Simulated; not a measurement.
# RhPb: properties at the relaxed cell, part 2 of 3

Aim: for RhPb, see whether it has a gap, which orbitals make up the states near it and how charge is shared, compare with the cell as listed and measure the bulk modulus from energies at several volumes.

DFT r2SCAN, scalar-relativistic, plane waves, PAW. Earlier steps stand in the parts before.

### 4 Point at V/V0 = 0.97

File input.yaml:

```yaml
crystal:
  lattice:
    - [5.6472261079, 0.0, 0.0]
    - [-2.8236130539, 4.8906412703, 0.0]
    - [0.0, 0.0, 4.4142110912]
  atoms:
    - { symbol: Rh, position: [0.5, 0.0, 0.0] }
    - { symbol: Rh, position: [0.5, 0.5, 0.0] }
    - { symbol: Rh, position: [0.0, 0.5, 0.0] }
    - { symbol: Pb, position: [0.3333333333, 0.6666666667, 0.5] }
    - { symbol: Pb, position: [0.6666666667, 0.3333333333, 0.5] }
    - { symbol: Pb, position: [0.0, 0.0, 0.0] }
basis:
  ecutwfc: 500
kpoints:
  mp_grid: { grid: [6, 6, 8] }
hamiltonian:
  xc: r2scan
scf:
  occupations: { method: gaussian, width: 0.1 }
output:
  forces: true
  stress: true
  eigenvalues: true
  write_density: true
  write_potential: true
  elf: true
  volumetric_format: npy
relax:
  adjacent_minimum: "off"
  f_tol: 0.01
  max_steps: 30
  cell: { stress_tol: 0.1, fix: [volume] }
```

On the command line:

```console
dft run input.yaml --threads 2 --pin off --max-ram 5120MiB --backend cpu --events-out ev --progress --plain --runs-dir out
```

The program printed:

```text
Warning: RAYON_NUM_THREADS=2 ignored (pool sized by the plan → 2); use --threads N
Engine: dft, aarch64-unknown-linux-gnu
Pseudopotentials: kind: paw
Pseudopotential: Rh, paw, valence charge 17, recommended cutoff 500 eV (meta_gga), Rh.paw
Pseudopotential: Pb, paw, valence charge 14, recommended cutoff 500 eV (meta_gga), Pb.paw
Functional definition: r2SCAN
  parameter k0 = 0.174
  parameter k1 = 0.065
  parameter a1 = 4.9479
  exchange = r2scan_x(k0 = k0, k1 = k1, a1 = a1)
  correlation = r2scan_c
Crystal: 6 atoms, lattice volume = 121.914 Å³
Basis set: ecut = 500 eV, 3047 PW (Γ), exchange–correlation on 180×180×144 points (64 copies of the dense FFT grid, shifted against one another)
Bands: 56, of which v1, the nominal top of the filled ones, is band 47 counted from 1 (46 counted from 0)
Symmetry: 24 space group operations
Space group: P6/mmm (ITA 191), of the structure as read, at distance tolerance 5.0e-5 Å
k-points: 35 of 288
Non-local potential: Rh, projectors of the file, l = 0: 3, l = 1: 2, l = 2: 2, l = 3: 1
Non-local potential: Pb, projectors of the file, l = 0: 2, l = 1: 2, l = 2: 2, l = 3: 2
PAW form: soft (Blöchl's): semilocal exchange-correlation on the pseudo side does not see the compensation charge
PAW frozen core: Rh, regenerated for the run's functional (the file was generated under x = pbe(κ = 0.804, μ = 0.2195149727645171), c = pbe(β = 0.06672455060314922))
PAW frozen core: Pb, regenerated for the run's functional (the file was generated under x = pbe(κ = 0.804, μ = 0.2195149727645171), c = pbe(β = 0.06672455060314922))
PAW one-centre angular grid: Rh, 590 points (default); XC on 160 Gauss nodes
PAW one-centre angular grid: Pb, 590 points (default); XC on 160 Gauss nodes
Initial density: superposition of atomic densities (neutral atoms: chi_scale 0, normalization atom), corrected by the library's trained network
Initial wavefunctions: pseudopotential atomic-orbital guess
Functional: x = r2scan, c = r2scan; τ floored in thin density (d = 2e-4 eV/Å³)
SCF iter   1: F=—  HF=-55009.213106 eV  |F-HF|=—  |Δ(HF+E_count)|=         —  Δρ=1.03e-2  dr2=1.32e-1  dr2_τ=5.79e-2  ethr=1.77e-3  ⟨swp⟩=8.1  Hψ=8548  notcnv=0  defer=14
preconditioner: auto → LDOS  [metal: Δε(μ)=0.012 eV  Ē_g=13.511 eV  σ=0.100 eV  W_gap=0.07  n_scr=32 (ndim 8)  ℏωp=27.9 eV  f_vac=0.034  D(μ)=1.87/eV (n_scr^D=8)  β→1.0]
SCF iter   2: F=—  HF=-55009.243645 eV  |F-HF|=—  |Δ(HF+E_count)|=   3.05e-2  Δρ=5.59e-3  dr2=4.15e-2  dr2_τ=4.03e-3  ethr=1.42e-4  ⟨swp⟩=2.1  Hψ=3715  notcnv=0  defer=103
SCF iter   3: F=—  HF=-55009.235002 eV  |F-HF|=—  |Δ(HF+E_count)|=   8.64e-3  Δρ=1.67e-3  dr2=4.26e-3  dr2_τ=3.14e-4  ethr=4.46e-5  ⟨swp⟩=2.0  Hψ=3095  notcnv=0  defer=103
SCF iter   4: F=—  HF=-55009.234364 eV  |F-HF|=—  |Δ(HF+E_count)|=   6.37e-4  Δρ=2.96e-4  dr2=9.33e-5  dr2_τ=1.28e-5  ethr=4.58e-6  ⟨swp⟩=2.0  Hψ=2390  notcnv=0  defer=103
SCF iter   5: F=—  HF=-55009.234507 eV  |F-HF|=—  |Δ(HF+E_count)|=   1.43e-4  Δρ=8.20e-5  dr2=7.66e-6  dr2_τ=5.11e-7  ethr=1.00e-7  ⟨swp⟩=2.0  Hψ=3074  notcnv=0  defer=103
SCF iter   6: F=—  HF=-55009.234513 eV  |F-HF|=—  |Δ(HF+E_count)|=   5.69e-6  Δρ=1.70e-5  dr2=3.86e-7  dr2_τ=2.30e-8  ethr=8.24e-9  ⟨swp⟩=2.0  Hψ=3049  notcnv=0  defer=103
SCF iter   7: F=-55009.234513 eV  HF=-55009.234513 eV  |F-HF|=1.37e-8  |Δ(HF+E_count)|=   2.12e-7  Δρ=4.25e-6  dr2=1.80e-8  dr2_τ=1.38e-9  ethr=1.08e-10  ⟨swp⟩=17.2  Hψ=16644  notcnv=0
SCF 1 converged in 7 iterations: F = -55009.234513 eV  dr2 = 1.80e-8
relax step   1: F+E_penalty+E_count = -55009.23451279 eV  Δ(F+E_penalty+E_count) = +0.000e0 eV  max|allowed force component| = 4.472e-17 eV/Å  Δτ_max = 0.0000 Å  P = +4.105 GPa  Ω = 121.914 Å³  fix = [volume]  reactions: volume +4.105 GPa  (7 SCF iters, dr2 threshold 1.00e-7 eV, accepted)
Initial density: handed on by an earlier stage of this run
Initial wavefunctions: pseudopotential atomic-orbital guess (no wavefunctions were taken with the density)
iter 1 solved again at ethr=1.29e-8 eV; its pass at ethr=3.10e-3 eV (dr2=1.20e-5 eV) is discarded
SCF iter   1: F=—  HF=-55009.234381 eV  |F-HF|=—  |Δ(HF+E_count)|=         —  Δρ=4.25e-6  dr2=1.83e-8  dr2_τ=1.39e-9  ethr=1.29e-8  ⟨swp⟩=4.9  Hψ=15403  notcnv=0
preconditioner: auto → LDOS  [metal: Δε(μ)=0.014 eV  Ē_g=13.434 eV  σ=0.100 eV  W_gap=0.08  n_scr=32 (ndim 8)  ℏωp=27.9 eV  f_vac=0.035  D(μ)=1.96/eV (n_scr^D=8)  β→1.0]
SCF iter   2: F=—  HF=-55009.234513 eV  |F-HF|=—  |Δ(HF+E_count)|=   1.32e-4  Δρ=1.76e-6  dr2=4.95e-9  dr2_τ=2.37e-10  ethr=1.97e-11  ⟨swp⟩=3.1  Hψ=4217  notcnv=0
SCF iter   3: F=—  HF=-55009.234513 eV  |F-HF|=—  |Δ(HF+E_count)|=  1.46e-11  Δρ=9.07e-7  dr2=1.63e-9  dr2_τ=8.75e-11  ethr=5.32e-12  ⟨swp⟩=2.0  Hψ=3165  notcnv=0
SCF iter   4: F=-55009.234513 eV  HF=-55009.234513 eV  |F-HF|=8.00e-11  |Δ(HF+E_count)|=  7.28e-12  Δρ=4.81e-7  dr2=2.30e-10  dr2_τ=2.01e-11  ethr=1.00e-12  ⟨swp⟩=9.1  Hψ=12700  notcnv=0
SCF 2 converged in 4 iterations: F = -55009.234513 eV  dr2 = 2.30e-10
relax step   2: F+E_penalty+E_count = -55009.23451279 eV  Δ(F+E_penalty+E_count) = -5.479e-9 eV  max|allowed force component| = 1.357e-16 eV/Å  Δτ_max = 0.0000 Å  P = +4.105 GPa  Ω = 121.914 Å³  fix = [volume]  reactions: volume +4.105 GPa  stress off target by 2.46e-2 GPa on what of the cell is left free  SCF on the basis re-selected at this cell (its energy is not comparable with the rows above)  (4 SCF iters)
basis re-selected at this cell: Δ(F+E_penalty+E_count) = -5.479e-9 eV, ΔP = -0.000 GPa vs the last step (what re-selecting the basis moved, of the pressure what is left beyond the Pulay correction that the steps carried, after the strain that the cell walked since its last selection, with what the two solves' SCF thresholds leave and, on support functions, any second-order correction that the steps lacked; it is no measure of the basis error at this ecutwfc). This SCF's stress stands 2.46e-2 GPa from its target on what of the cell is left free (relax.cell.stress_tol is 1.00e-1 GPa) and its largest allowed force component is 1.36e-16 eV/Å (relax.f_tol is 1.00e-2 eV/Å): within both
SCF converged after 4 iterations
Free energy (F): -55009.234513 eV
Harris-Foulkes:  -55009.234513 eV  (|F-HF|=8.00e-11)
Internal energy: -55009.224708 eV  (E = F + TS)
E sigma→0 (E₀):  -55009.229610 eV
Entropy (-TS):   -0.009805 eV (-1.634 meV/atom)
Fermi energy:    15.697774 eV
--- Per-component energies (eV) ---
  E_band       = -548.224938
  E_kinetic    = 2608.147234
  E_local      = -9812.675647  (includes V_loc(G=0)·N_el)
  E_nonlocal   = 2130.778495
  E_hartree    = 3848.743436
  E_xc         = -1272.967947
  E_vxc        = -1376.454709  (∫ρ·V_xc dr)
  E_paw        = -42136.858318  (= ΣΔE_a)
  E_vpaw       = -1891.378407  (= ΣTr[D̂ρ^β])
  E_aug_tail   = 0.001885  (compensation charges beyond the density's cutoff)
  E_vtau       = 95.869060  (kinetic-family band-sum trace: ∫τ·v_τ [+ j·A + Jᵃ·Aᵃ] dr)
  E_ewald      = -10376.180474
  E_core_change = 1.786629  (= ΣΔE_core)
  E_smearing   = -0.009805  (= −TS)
  E_closure    = 0.000000  (closes the sum)
  Σ components = -55009.234513   (vs F -55009.234513, Δ=0.00e0)
--- Forces (eV/Å), atoms counted from 1 ---
  atom   1  Rh    -0.00000000     0.00000000     0.00000000
  atom   2  Rh    -0.00000000     0.00000000     0.00000000
  atom   3  Rh    -0.00000000    -0.00000000     0.00000000
  atom   4  Pb    -0.00000000     0.00000000     0.00000000
  atom   5  Pb     0.00000000     0.00000000     0.00000000
  atom   6  Pb    -0.00000000    -0.00000000     0.00000000
  max |Σ_I F_I| component: 1.85e-17 eV/Å
--- Stress (GPa, compression-positive) ---
        4.093013       0.000000       0.000000
       -0.000000       4.093013       0.000000
        0.000000       0.000000       4.129849
  P = ⅓ Tr σ = 4.1053 GPa (41.053 kbar)
--- Band table (eV; the first three rows and the last of 35) ---
  k-point 0: bands = ["-64.5719", "-64.5378", "-64.5378", "-31.9441", "-31.7638", "-31.7567", "-31.7567", "-31.7245", "-31.7245", "-31.5736", "-31.5736", "-31.5635", "-2.1844", "-2.0647", "-2.0647", "-2.0394", "-2.0394", "-2.0340", "-1.9496", "-1.9496", "-1.9476", "-1.9476", "-1.8629", "-1.8629", "-1.8578", "-1.8578", "-1.7875", "3.6106", "6.5131", "8.4364", "10.6227", "11.1629", "11.1629", "11.2899", "12.3850", "12.3850", "13.0679", "13.0679", "13.6478", "13.6478", "13.8492", "14.5726", "14.6800", "14.6800", "14.7365", "14.7365", "15.7001", "16.4053", "17.8922", "17.8922", "18.8994", "19.8514", "20.4757", "20.4757", "21.5178", "23.1013"]
  k-point 1: bands = ["-64.5719", "-64.5379", "-64.5379", "-31.9438", "-31.7644", "-31.7567", "-31.7567", "-31.7245", "-31.7245", "-31.5736", "-31.5736", "-31.5635", "-2.1794", "-2.0654", "-2.0654", "-2.0365", "-2.0365", "-2.0239", "-1.9857", "-1.9857", "-1.9229", "-1.9229", "-1.8699", "-1.8699", "-1.8449", "-1.8449", "-1.7930", "3.7446", "6.4981", "8.1650", "11.0857", "11.1161", "11.3278", "11.3278", "12.4046", "12.4046", "12.8193", "12.8193", "13.4100", "13.9138", "13.9138", "14.5582", "14.6841", "14.6841", "14.7145", "14.7145", "15.7865", "16.4055", "17.5640", "17.5640", "18.2331", "20.3993", "20.3993", "20.5525", "20.6256", "22.8719"]
  k-point 2: bands = ["-64.5718", "-64.5379", "-64.5379", "-31.9429", "-31.7660", "-31.7568", "-31.7568", "-31.7244", "-31.7244", "-31.5736", "-31.5736", "-31.5635", "-2.1677", "-2.0689", "-2.0689", "-2.0351", "-2.0351", "-2.0207", "-2.0207", "-1.9994", "-1.9096", "-1.9096", "-1.8660", "-1.8660", "-1.8326", "-1.8326", "-1.8063", "4.1307", "6.4063", "7.7240", "10.4950", "11.7428", "11.7428", "12.2082", "12.4673", "12.4673", "12.5297", "12.5297", "12.8387", "14.3097", "14.3097", "14.5239", "14.6766", "14.6766", "14.6931", "14.6931", "15.7238", "16.4062", "16.6558", "16.6558", "17.2569", "18.8832", "20.1604", "20.1604", "22.1374", "22.1374"]
  k-point 34: bands = ["-64.5548", "-64.5548", "-64.5379", "-31.8031", "-31.8031", "-31.7463", "-31.7463", "-31.7243", "-31.6927", "-31.6404", "-31.6170", "-31.6170", "-2.1506", "-2.1310", "-2.0543", "-2.0543", "-2.0434", "-2.0279", "-2.0279", "-1.9581", "-1.9581", "-1.8904", "-1.8904", "-1.8254", "-1.7886", "-1.7886", "-1.7150", "6.1630", "6.1630", "6.6742", "10.6750", "10.7122", "10.7122", "11.9151", "11.9151", "12.5470", "12.6303", "12.6303", "13.2458", "13.2458", "13.7568", "14.1533", "14.3863", "14.3863", "14.4396", "14.4396", "14.9815", "15.0611", "17.0315", "18.9790", "18.9790", "20.2693", "20.2693", "20.3232", "22.9635", "25.1958"]
--- Relaxed structure (1 steps of the walk, 1 accepted, 1 SCFs on fresh bases) ---
  F+E_penalty+E_count = -55009.23451279 eV   max|allowed force component| = 1.357e-16 eV/Å   (the final SCF, on the basis selected at the relaxed cell)
  cell:  # Å, volume = 121.9141 Å³
    - [5.647226107867598, -2.8867461933709376e-11, 0.0]
    - [-2.823613053908799, 4.890641270342494, 0.0]
    - [0.0, 0.0, 4.4142110912]
  atoms:
    - { symbol: Rh, position: [0.5000000000000001, -4.0389678347315804e-28, 0.0] }
    - { symbol: Rh, position: [0.5, 0.5, 0.0] }
    - { symbol: Rh, position: [0.0, 0.5000000000000001, 0.0] }
    - { symbol: Pb, position: [0.3333333333333333, 0.6666666666666667, 0.5] }
    - { symbol: Pb, position: [0.6666666666666667, 0.3333333333333333, 0.5] }
    - { symbol: Pb, position: [0.0, 0.0, 0.0] }
```

It took 31 s on 2 threads of Arm Neoverse V2, shared host; peak memory 0.85 GiB.

Step by step:

| step | energy from step 1 (eV/cell) | largest force component (eV/Å) | pressure (GPa) | volume (Å³) |
| --- | --- | --- | --- | --- |
| 1 | 0.0000 | 0.0000 | 4.11 | 121.91 |
| 2 | 0.0000 | 0.0000 | 4.11 | 121.91 |

Step 1 is the start. Step 2 repeats the geometry before it on a plane-wave basis chosen anew for that cell, so its energy need not be comparable with the rows above.

|  | before | after | change |
| --- | --- | --- | --- |
| a (Å) | 5.647 | 5.647 | 0.0 % |
| b (Å) | 5.647 | 5.647 | 0.0 % |
| c (Å) | 4.414 | 4.414 | 0.0 % |
| volume (Å³/atom) | 20.32 | 20.32 | 0.0 % |
| shortest distance (Å) | 2.744 | 2.744 | 0.0 % |
| space group (0.01 Å) | P6/mmm | P6/mmm | same |

Forces and stress were held to the start's 24 operations: a distortion of lower symmetry was not tested.

Density in a lattice plane of the grid's cell (edges 5.65 and 5.65 Å, at 0.000 of the third edge), which holds Rh and Pb.

Ten even steps from ' ' (0.23 e/Å³) to '@' (14.65 e/Å³):
```
++--..          ..::++####++::            ..--++
::..            ..::====--..              ..::--
                  ......                    ....
                                                
                                                
                                                
  ......                  ......                
--====::..            ::--====::..            ::
%%%%**--..          ::++##%%++--            ::++
@@%%++::          ::==%%@@%%==::          ::++%%
%%++::            --++%%##++::          ..--**%%
--::            ..::====--::            ..::====
                  ......                  ......
                                                
                                                
                                                
  ....                    ......                
::--::..              ..--====::..            ..
++++--..            ::++####++::..          ..--
##++--..          ::++%%@@%%++::          ..--++
```
Columns run along the first of these edges and rows up along the second, over one cell in 24 and 20 even steps from the bottom left corner. Atoms in the plane (fractional): Rh at (0.50, 1.00), Rh at (0.50, 0.50), Rh at (0.00, 0.50), Pb at (0.00, 0.00).

ELF in the same plane.

Ten even steps from '0' (0.00) to '9' (0.78):
```
013443335899997433344200
234443235799864233444311
444443224676532334444433
443333323333233333344444
332223332222332223334443
333322222222233333334433
566543222223456643233323
898753222247888753233247
999852222589999742332479
999632323799999732323699
997423324799998522225899
874233235788874222235789
532333234665432222234566
333443333333222222222333
334443332223322223332223
444444333333233332333334
433444443323567642234444
211344433246899753234443
000244333479999853334431
001344334799999743344310
```
Columns run along the first of these edges and rows up along the second, over one cell in 24 and 20 even steps from the bottom left corner. Atoms in the plane (fractional): Rh at (0.50, 1.00), Rh at (0.50, 0.50), Rh at (0.00, 0.50), Pb at (0.00, 0.00).

Both are smooth fields of the valence electrons: close to the nuclei they are not physical.

### 5 Volume × 1.03

Changes to input.yaml since step 4:

```diff
@@ -2,5 +2,5 @@
   lattice:
-    - [5.6472261079, 0.0, 0.0]
-    - [-2.8236130539, 4.8906412703, 0.0]
-    - [0.0, 0.0, 4.4142110912]
+    - [5.7613422293, 0.0, 0.0]
+    - [-2.8806711146, 4.9894687305, 0.0]
+    - [0.0, 0.0, 4.5034111054]
   atoms:
@@ -24,6 +24,2 @@
   eigenvalues: true
-  write_density: true
-  write_potential: true
-  elf: true
-  volumetric_format: npy
 relax:
```

On the command line:

```console
dft run input.yaml --threads 2 --pin off --max-ram 5120MiB --backend cpu --events-out ev --progress --plain --runs-dir out
```

The program printed (excerpt; [...] marks lines left out):

```text
[...]
relax step   2: F+E_penalty+E_count = -55009.24007058 eV  Δ(F+E_penalty+E_count) = -7.152e-9 eV  max|allowed force component| = 7.710e-18 eV/Å  Δτ_max = 0.0000 Å  P = -3.398 GPa  Ω = 129.455 Å³  fix = [volume]  reactions: volume -3.398 GPa  stress off target by 1.22e-2 GPa on what of the [...]
SCF converged after 4 iterations
Free energy (F): -55009.240071 eV
[...]
E sigma→0 (E₀):  -55009.235082 eV
[...]
    - [-2.8806711146336976, 4.989468730499369, 0.0]
    - [0.0, 0.0, 4.5034111054]
  atoms:
    - { symbol: Rh, position: [0.49999999999999994, 4.0389678347315804e-28, 0.0] }
    - { symbol: Rh, position: [0.5, 0.5, 0.0] }
    - { symbol: Rh, position: [0.0, 0.49999999999999994, 0.0] }
    - { symbol: Pb, position: [0.3333333333333333, 0.6666666666666666, 0.49999999999999994] }
    - { symbol: Pb, position: [0.6666666666666667, 0.33333333333333326, 0.49999999999999994] }
    - { symbol: Pb, position: [0.0, 0.0, 0.0] }
```

Wall time 30 s (2 threads of Arm Neoverse V2, shared host); peak memory 0.86 GiB.

### 6 Volume × 0.94

Changes to input.yaml since step 5:

```diff
@@ -2,5 +2,5 @@
   lattice:
-    - [5.7613422293, 0.0, 0.0]
-    - [-2.8806711146, 4.9894687305, 0.0]
-    - [0.0, 0.0, 4.5034111054]
+    - [5.5883965577, 0.0, 0.0]
+    - [-2.7941982788, 4.8396933854, 0.0]
+    - [0.0, 0.0, 4.3682263816]
   atoms:
```

On the command line:

```console
dft run input.yaml --threads 2 --pin off --max-ram 5120MiB --backend cpu --events-out ev --progress --plain --runs-dir out
```

The program printed (excerpt; [...] marks lines left out):

```text
Warning: RAYON_NUM_THREADS=2 ignored (pool sized by the plan → 2); use --threads N
[...]
Pseudopotentials: kind: paw
Pseudopotential: Rh, paw, valence charge 17, recommended cutoff 500 eV (meta_gga), Rh.paw
Pseudopotential: Pb, paw, valence charge 14, recommended cutoff 500 eV (meta_gga), Pb.paw
Functional definition: r2SCAN
[...]
Crystal: 6 atoms, lattice volume = 118.144 Å³
[...]
    - [5.588396557705941, -2.8867627408090398e-11, 0.0]
    - [-2.794198278827971, 4.839693385409289, 0.0]
    - [0.0, 0.0, 4.3682263816]
  atoms:
    - { symbol: Rh, position: [0.49999999999999994, 0.0, 0.0] }
    - { symbol: Rh, position: [0.5, 0.4999999999999999, 0.0] }
    - { symbol: Rh, position: [-2.7755575615628914e-17, 0.49999999999999983, 0.0] }
    - { symbol: Pb, position: [0.33333333333333326, 0.6666666666666665, 0.5] }
    - { symbol: Pb, position: [0.6666666666666667, 0.33333333333333326, 0.5] }
    - { symbol: Pb, position: [0.0, 0.0, 0.0] }
```

Wall time 30 s (2 threads of Arm Neoverse V2, shared host); peak memory 0.81 GiB.

The steps of the relaxation:

```csv
step,energy from step 1 (eV/cell),largest force component (eV/Å),pressure (GPa),volume (Å³)
1,0.0000,0.0000,9.06,118.14
2,0.0000,0.0000,9.06,118.14
```

Step 1 is the start. Step 2 repeats the geometry before it on a plane-wave basis chosen anew for that cell, so its energy need not be comparable with the rows above.

|  | before | after | change |
| --- | --- | --- | --- |
| a (Å) | 5.588 | 5.588 | 0.0 % |
| b (Å) | 5.588 | 5.588 | 0.0 % |
| c (Å) | 4.368 | 4.368 | 0.0 % |
| volume (Å³/atom) | 19.69 | 19.69 | 0.0 % |
| shortest distance (Å) | 2.715 | 2.715 | 0.0 % |
| space group (0.01 Å) | P6/mmm | P6/mmm | same |

The run keeps the 24 symmetry operations of the start, so it could not have lowered the symmetry.

### 7 Volume × 1.06

Changes to input.yaml since step 6:

```diff
@@ -2,5 +2,5 @@
   lattice:
-    - [5.5883965577, 0.0, 0.0]
-    - [-2.7941982788, 4.8396933854, 0.0]
-    - [0.0, 0.0, 4.3682263816]
+    - [5.8167431493, 0.0, 0.0]
+    - [-2.9083715746, 5.0374473346, 0.0]
+    - [0.0, 0.0, 4.5467157918]
   atoms:
```

On the command line:

```console
dft run input.yaml --threads 2 --pin off --max-ram 5120MiB --backend cpu --events-out ev --progress --plain --runs-dir out
```

The program printed (excerpt; [...] marks lines left out):

```text
Warning: RAYON_NUM_THREADS=2 ignored (pool sized by the plan → 2); use --threads N
[...]
Pseudopotentials: kind: paw
Pseudopotential: Rh, paw, valence charge 17, recommended cutoff 500 eV (meta_gga), Rh.paw
Pseudopotential: Pb, paw, valence charge 14, recommended cutoff 500 eV (meta_gga), Pb.paw
Functional definition: r2SCAN
[...]
Crystal: 6 atoms, lattice volume = 133.226 Å³
[...]
    - [5.816743149309873, -2.886737871094057e-11, 0.0]
    - [-2.908371574629936, 5.037447334605884, 0.0]
    - [0.0, 0.0, 4.5467157918]
  atoms:
    - { symbol: Rh, position: [0.5000000000000001, -4.0389678347315804e-28, 0.0] }
    - { symbol: Rh, position: [0.5000000000000001, 0.5000000000000001, 0.0] }
    - { symbol: Rh, position: [0.0, 0.5000000000000001, 0.0] }
    - { symbol: Pb, position: [0.33333333333333337, 0.6666666666666669, 0.5] }
    - { symbol: Pb, position: [0.6666666666666669, 0.3333333333333334, 0.5] }
    - { symbol: Pb, position: [0.0, 0.0, 0.0] }
```

It took 30 s on 2 threads of Arm Neoverse V2, shared host; peak memory 0.87 GiB.

Relaxation path:

| step | E - E(step 1) (eV/cell) | largest force component (eV/Å) | pressure (GPa) | volume (Å³) |
| --- | --- | --- | --- | --- |
| 1 | 0.0000 | 0.0000 | -6.20 | 133.23 |
| 2 | 0.0000 | 0.0000 | -6.20 | 133.23 |

Step 1 is the start. Step 2 repeats the geometry before it on a plane-wave basis chosen anew for that cell, so its energy need not be comparable with the rows above.

|  | before | after | change |
| --- | --- | --- | --- |
| a (Å) | 5.817 | 5.817 | 0.0 % |
| b (Å) | 5.817 | 5.817 | 0.0 % |
| c (Å) | 4.547 | 4.547 | 0.0 % |
| volume (Å³/atom) | 22.20 | 22.20 | 0.0 % |
| shortest distance (Å) | 2.826 | 2.826 | 0.0 % |
| space group (0.01 Å) | P6/mmm | P6/mmm | same |

The run keeps the 24 symmetry operations of the start, so it could not have lowered the symmetry.

(Continued in part 3 of 3.)
